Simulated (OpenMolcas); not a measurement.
# Pr³⁺ among point charges: CASSCF levels and susceptibility

How does a field of 3 point charges split the states of Pr³⁺, and what χT follows?

Method: state-averaged CASSCF, spin-orbit coupling by RASSI with atomic mean-field integrals. Code: OpenMolcas 26.06.

### 1 What is computed

- Species: Pr³⁺ (praseodymium, Z = 59, 56 electrons)
- Basis: ANO-RCC-VTZP [8s7p5d3f2g1h], 104 functions
- Scalar Hamiltonian: DKH2, point nucleus
- Inactive shells: 1s 2s 2p 3s 3p 3d 4s 4p 4d 5s 5p
- Active space: 2 electrons in 7 orbitals (4f)
- Some configurations of this space: 4f²
- Orbitals: optimised for the highest spin of each parity, averaged over all roots

The outer shells:

4f2
```
4f [↑ ][↑ ][  ][  ][  ][  ][  ]
```

The ion sits among 3 point charges of -1 e arranged as a planar triangle (D3h), 2.35 Å from the ion.

Each step is its own input file, run in one work folder so that later steps find the files of earlier ones. Labels, J, g values, rates, χT and fits are worked out afterwards by a script from the matrices that RASSI stores.

### 2 GATEWAY and SEWARD: basis and integrals

a.inp reads:

```
&GATEWAY
Coord
1

Pr 0.0 0.0 0.0
Basis=ANO-RCC-VTZP
Group=NoSym
NoMove
AngMom=0.0 0.0 0.0
AMFI
XField
3 Angstrom 0
2.350000 0.000000 0.000000 -1.000000
-1.175000 2.035160 0.000000 -1.000000
-1.175000 -2.035160 0.000000 -1.000000
&SEWARD
```

On the command line:

```bash
$ OMP_NUM_THREADS=1 MOLCAS_MEM=2252 MOLCAS_PROJECT=a pymolcas a.inp > a.log
```

Output:

```text
Basis set label: PR.ANO-RCC...8S7P5D3F2G1H.

      Electronic valence basis set:
      ------------------
      Associated Effective Charge  59.000000 au
      Associated Actual Charge     59.000000 au
      Nuclear Model: Point charge

      Shell  nPrim  nBasis  Cartesian Spherical Contaminant
         s      25       8        X
         p      22       7        X
         d      15       5                 X
         f      11       3                 X
         g       4       2                 X
         h       2       1                 X
                  Relativistic Douglas-Kroll-Hess integrals:
                    - DKH order of Hamiltonian: 2
                    - DKH order of Properties : 0
                  Atomic mean-field integrals
```

### 3 Reference wave functions, triplets, 21 roots

a.inp reads:

```
&RASSCF
FileOrb=start.orb
Symmetry=1
Spin=3
nActEl=2 0 0
Inactive=27
Ras2=7
CIRoot=21 21 1
SDav=21
CIMx=300
Iter=120 100
PrWF=0.3
OrbListing=Nothing
MaxOrb=0
>>> COPY $Project.JobIph JOB001
```

start.orb holds the contracted functions of the basis, ordered by shell, or the orbitals of the step before.

Output, cut to the lines that bear on the results:

```text
[...]
      Number of active orbitals                  7
[...]
      Spin quantum number                      1.0
[...]
      Active orbitals                            7
[...]
      Number of CSFs                            21
      Number of root(s) required                21
[...]
      Convergence after 10 iterations
[...]
      Natural orbitals and occupation numbers for root  1
      sym 1:   0.010926   0.000000   0.669466   0.319608   0.669466   0.319608   0.010926
      Natural orbitals and occupation numbers for root  2
      sym 1:  -0.000000   0.016429   0.626589   0.356982   0.356982   0.626589   0.016429
      Natural orbitals and occupation numbers for root  3
      sym 1:  -0.000000   0.017619   0.628071   0.354310   0.354310   0.628071   0.017619
::    RASSCF root number  1 Total energy:  -9230.52091392
::    RASSCF root number  2 Total energy:  -9230.52062424
::    RASSCF root number  3 Total energy:  -9230.52062424
[...]
::    RASSCF root number 18 Total energy:  -9230.49001176
::    RASSCF root number 19 Total energy:  -9230.39327052
::    RASSCF root number 20 Total energy:  -9230.39327052
::    RASSCF root number 21 Total energy:  -9230.38544686
```

### 4 Reference wave functions, singlets, 28 roots

a.inp reads:

```
&RASSCF
FileOrb=start.orb
Symmetry=1
Spin=1
nActEl=2 0 0
Inactive=27
Ras2=7
CIRoot=28 28 1
SDav=28
CIMx=300
Iter=120 100
PrWF=0.3
OrbListing=Nothing
MaxOrb=0
CIOnly
>>> COPY $Project.JobIph JOB002
```

Output, cut to the lines that bear on the results:

```text
[...]
      Number of active orbitals                  7
[...]
      Spin quantum number                      0.0
[...]
      Active orbitals                            7
[...]
      Number of CSFs                            28
      Number of root(s) required                28
[...]
      Natural orbitals and occupation numbers for root  1
      sym 1:   0.087967   0.624639   0.015094   0.545487   0.015094   0.624639   0.087080
      Natural orbitals and occupation numbers for root  2
      sym 1:  -0.000000   0.069088   0.543153   0.387759   0.387759   0.543153   0.069088
      Natural orbitals and occupation numbers for root  3
      sym 1:  -0.000000   0.068801   0.388638   0.388638   0.542561   0.542561   0.068801
::    RASSCF root number  1 Total energy:  -9230.48841618
::    RASSCF root number  2 Total energy:  -9230.48804591
::    RASSCF root number  3 Total energy:  -9230.48804591
[...]
::    RASSCF root number 25 Total energy:  -9230.39757153
::    RASSCF root number 26 Total energy:  -9230.39265330
::    RASSCF root number 27 Total energy:  -9230.39265250
::    RASSCF root number 28 Total energy:  -9230.23435538
```

CIOnly: the orbitals of an earlier block are kept, and only the CI is solved.

### 5 State interaction with spin-orbit coupling

a.inp reads:

```
&RASSI
NrOfJobIphs=2 21 27
1 2 3 4 5 6 7 8 9 10 11 12 13 14 15 16 17 18 19 20 21
1 2 3 4 5 6 7 8 9 10 11 12 13 14 15 16 17 18 19 20 21 22 23 24 25 26 27
IphNames
JOB001
JOB002
EJob
SpinOrbit
DIPRint=1.0
SOCoupling=1000.0
Subsets=2
Property=9
'ANGMOM' 1 'ANGMOM' 2 'ANGMOM' 3 'MLTPL  1' 1 'MLTPL  1' 2 'MLTPL  1' 3
'AMFI' 1 'AMFI' 2 'AMFI' 3
SOProperty=3
'ANGMOM' 1 'ANGMOM' 2 'ANGMOM' 3
```

Output, cut to the lines that bear on the results:

```text
SPIN-FREE ENERGIES:
  (Shifted by EMIN (a.u.) =      -9230.5209139159)
 SF State       Relative EMIN(au)   Rel lowest level(eV)    D:o, cm**(-1)      L_eff
     1             0.0000000000        0.0000000000              0.0000         5.0
     2             0.0002896765        0.0078825001             63.5767         5.0
     3             0.0002896765        0.0078825001             63.5767         5.0
     4             0.0012094246        0.0329101191            265.4380         5.0
     5             0.0012094246        0.0329101191            265.4380         5.0
     6             0.0027546471        0.0749577667            604.5752         5.0
     7             0.0028931282        0.0787260277            634.9682         5.0
     8             0.0049114531        0.1336474467           1077.9394         5.0
     9             0.0049114531        0.1336474467           1077.9394         5.0
    10             0.0066974249        0.1822462157           1469.9149         5.0
[...]
Eigenvalues of complex Hamiltonian:
   -----------------------------------
  (Shifted by EMIN (a.u.) =      -9230.5209139159)
 SO State       Relative EMIN(au)   Rel lowest level(eV)    D:o, cm**(-1)     J-value
     1            -0.0120173774        0.0000000000              0.0000         4.0
     2            -0.0116125293        0.0110164772             88.8539         3.9
     3            -0.0116125292        0.0110164801             88.8539         3.9
     4            -0.0103616069        0.0450558093            363.3996         3.5
     5            -0.0103616068        0.0450558118            363.3996         3.5
     6            -0.0083630917        0.0994381790            802.0230         2.9
     7            -0.0082688477        0.1020026894            822.7072         2.9
     8            -0.0060904061        0.1612811048           1300.8198         1.6
     9            -0.0060904061        0.1612811048           1300.8198         1.6
    10            -0.0015696349        0.2842975544           2293.0144         5.0
    11            -0.0012779945        0.2922334936           2357.0221         4.9
[...]
```

Time for these steps: 19 s (1 thread, shared host).

States without spin-orbit coupling:

```tsv
state	degeneracy	E (cm-1)	free-ion L (%)
3A2	1	0	H (99)
3E	2	64	H (99)
3E	2	265	H (99)
3A1	1	605	H (100)
3A2	1	635	H (99)
3E	2	1078	H (100)
3E	2	1470	H (100)
3A1	1	6425	F (100)
3A2	1	6449	F (99)
3E	2	6736	F (99)
3A2	1	6778	F (99)
3E	2	6782	F (99)
1A1	1	7132	G (100)
1E	2	7214	G (100)
1E	2	7400	G (100)
1A1	1	7561	G (100)
1A2	1	7605	G (100)
1E	2	7724	G (100)
1E	2	21312	D (100)
1E	2	21939	D (100)
1A1	1	22275	D (100)
1A1	1	25094	I (100)
1E	2	25164	I (100)
1E	2	25377	I (100)
```

With spin-orbit coupling:

```json
{"E (cm-1)": "0.0", "Degeneracy": "1", "Label": "A1", "2S+1": "3", "J": "3.99", "abs mJ (%)": "0 (100)", "g": ""}
{"E (cm-1)": "88.9", "Degeneracy": "2", "Label": "E", "2S+1": "3", "J": "3.99", "abs mJ (%)": "1 (100)", "g": "0.00 0.00 1.74"}
{"E (cm-1)": "363.4", "Degeneracy": "2", "Label": "E", "2S+1": "3", "J": "4.00", "abs mJ (%)": "2 (100)", "g": "0.00 0.00 3.47"}
{"E (cm-1)": "802.0", "Degeneracy": "1", "Label": "A2", "2S+1": "3", "J": "4.02", "abs mJ (%)": "3 (100)", "g": ""}
{"E (cm-1)": "822.7", "Degeneracy": "1", "Label": "A1", "2S+1": "3", "J": "4.01", "abs mJ (%)": "3 (100)", "g": ""}
{"E (cm-1)": "1301", "Degeneracy": "2", "Label": "E", "2S+1": "3", "J": "4.01", "abs mJ (%)": "4 (100)", "g": "0.00 0.00 6.62"}
{"E (cm-1)": "2293", "Degeneracy": "1", "Label": "A2", "2S+1": "3", "J": "4.99", "abs mJ (%)": "0 (100)", "g": ""}
{"E (cm-1)": "2357", "Degeneracy": "2", "Label": "E", "2S+1": "3", "J": "4.99", "abs mJ (%)": "1 (100)", "g": "0.00 0.00 2.03"}
{"E (cm-1)": "2549", "Degeneracy": "2", "Label": "E", "2S+1": "3", "J": "4.99", "abs mJ (%)": "2 (100)", "g": "0.00 0.00 4.05"}
{"E (cm-1)": "2847", "Degeneracy": "1", "Label": "A1", "2S+1": "3", "J": "4.99", "abs mJ (%)": "3 (100)", "g": ""}
{"E (cm-1)": "2863", "Degeneracy": "1", "Label": "A2", "2S+1": "3", "J": "4.99", "abs mJ (%)": "3 (100)", "g": ""}
{"E (cm-1)": "3231", "Degeneracy": "2", "Label": "E", "2S+1": "3", "J": "5.00", "abs mJ (%)": "4 (100)", "g": "0.00 0.00 8.29"}
{"E (cm-1)": "3627", "Degeneracy": "2", "Label": "E", "2S+1": "3", "J": "5.00", "abs mJ (%)": "5 (100)", "g": "0.00 0.00 10.43"}
{"E (cm-1)": "4648", "Degeneracy": "1", "Label": "A1", "2S+1": "3", "J": "5.98", "abs mJ (%)": "0 (100)", "g": ""}
{"E (cm-1)": "4695", "Degeneracy": "2", "Label": "E", "2S+1": "3", "J": "5.98", "abs mJ (%)": "1 (100)", "g": "0.00 0.00 2.24"}
{"E (cm-1)": "4842", "Degeneracy": "2", "Label": "E", "2S+1": "3", "J": "5.97", "abs mJ (%)": "2 (100)", "g": "0.00 0.00 4.49"}
{"E (cm-1)": "5080", "Degeneracy": "1", "Label": "A2", "2S+1": "3", "J": "5.97", "abs mJ (%)": "3 (100)", "g": ""}
{"E (cm-1)": "5103", "Degeneracy": "1", "Label": "A1", "2S+1": "3", "J": "5.97", "abs mJ (%)": "3 (100)", "g": ""}
{"E (cm-1)": "5426", "Degeneracy": "2", "Label": "E", "2S+1": "3", "J": "5.98", "abs mJ (%)": "4 (100)", "g": "0.00 0.00 9.12"}
{"E (cm-1)": "5794", "Degeneracy": "2", "Label": "E", "2S+1": "3", "J": "5.99", "abs mJ (%)": "5 (100)", "g": "0.00 0.00 11.56"}
{"E (cm-1)": "6114", "Degeneracy": "1", "Label": "A1", "2S+1": "3", "J": "6.00", "abs mJ (%)": "6 (100)", "g": ""}
{"E (cm-1)": "6114", "Degeneracy": "1", "Label": "A2", "2S+1": "3", "J": "6.00", "abs mJ (%)": "6 (100)", "g": ""}
{"E (cm-1)": "7272", "Degeneracy": "2", "Label": "E", "2S+1": "3", "J": "2.02", "abs mJ (%)": "2 (100)", "g": "0.00 0.00 2.52"}
{"E (cm-1)": "7524", "Degeneracy": "2", "Label": "E", "2S+1": "3", "J": "2.02", "abs mJ (%)": "1 (100)", "g": "0.00 0.00 1.31"}
```

The table of states holds 24 of 31 computed; the rest, higher up, is left out. Labels of spin-orbit levels are those of the rotation subgroup (D3 for D3h). Principal g values are given for doublets only; a zero marks a field direction without first-order Zeeman splitting.

Powder χT (cm³ K/mol): 0.05 at 2 K, 0.12 at 5 K, 0.25 at 10 K, 0.49 at 20 K, 1.02 at 50 K, 1.30 at 100 K, 1.40 at 150 K, 1.46 at 200 K, 1.50 at 250 K, 1.52 at 300 K.

Stevens parameters of the J = 4 multiplet, 1301 cm⁻¹ wide (cm⁻¹): B20 = 2.719e+01, B40 = -3.409e-02, B60 = -4.187e-04, B66 = 3.961e-03.

Orbitals of the lowest block (energies include the constant potential of the surroundings):

```tsv
shell	space	energy (hartree)	mean occupation	⟨r²⟩ (bohr²)
1s	inactive	-1549.4397	2.000	0.000755
2s	inactive	-253.8393	2.000	0.0124
2p	inactive	-227.3166	6.000	0.00995
3s	inactive	-56.8942	2.000	0.0840
3p	inactive	-48.2573	6.000	0.0840
3d	inactive	-35.9570	10.000	0.0717
4s	inactive	-12.4315	2.000	0.435
4p	inactive	-9.4901	6.000	0.490
4d	inactive	-5.1192	10.000	0.607
4f	RAS2		2.000	1.21
5s	inactive	-2.1132	2.000	2.49
5p	inactive	-1.2708	6.000	3.23
```

### 6 What came out

| quantity | value |
| --- | --- |
| method | CASSCF |
| spin-free ground state | 3A2, 1-fold in its orbital part |
| first state of the same spin within the active space | 3E at 63.6 cm⁻¹ |
| lowest level | 1-fold A1 |
| next level | 88.9 cm⁻¹ |
| χT at 300 K | 1.52 cm³ K/mol |
| effective moment at 300 K | 3.49 μB |

In words: The spin-free ground state (3A2) comes to 99 % from free-ion H terms and keeps the highest spin of the shell. The singlets rest on orbitals optimised for another spin in at least one step, which raises them against the optimised states. Not all states of the active space went into the spin-orbit step. Point charges carry no covalency, so the field is a model and not that of real ligands.

Run time: the OpenMolcas run behind this took 19 s (wall time) on one thread (processor not recorded).
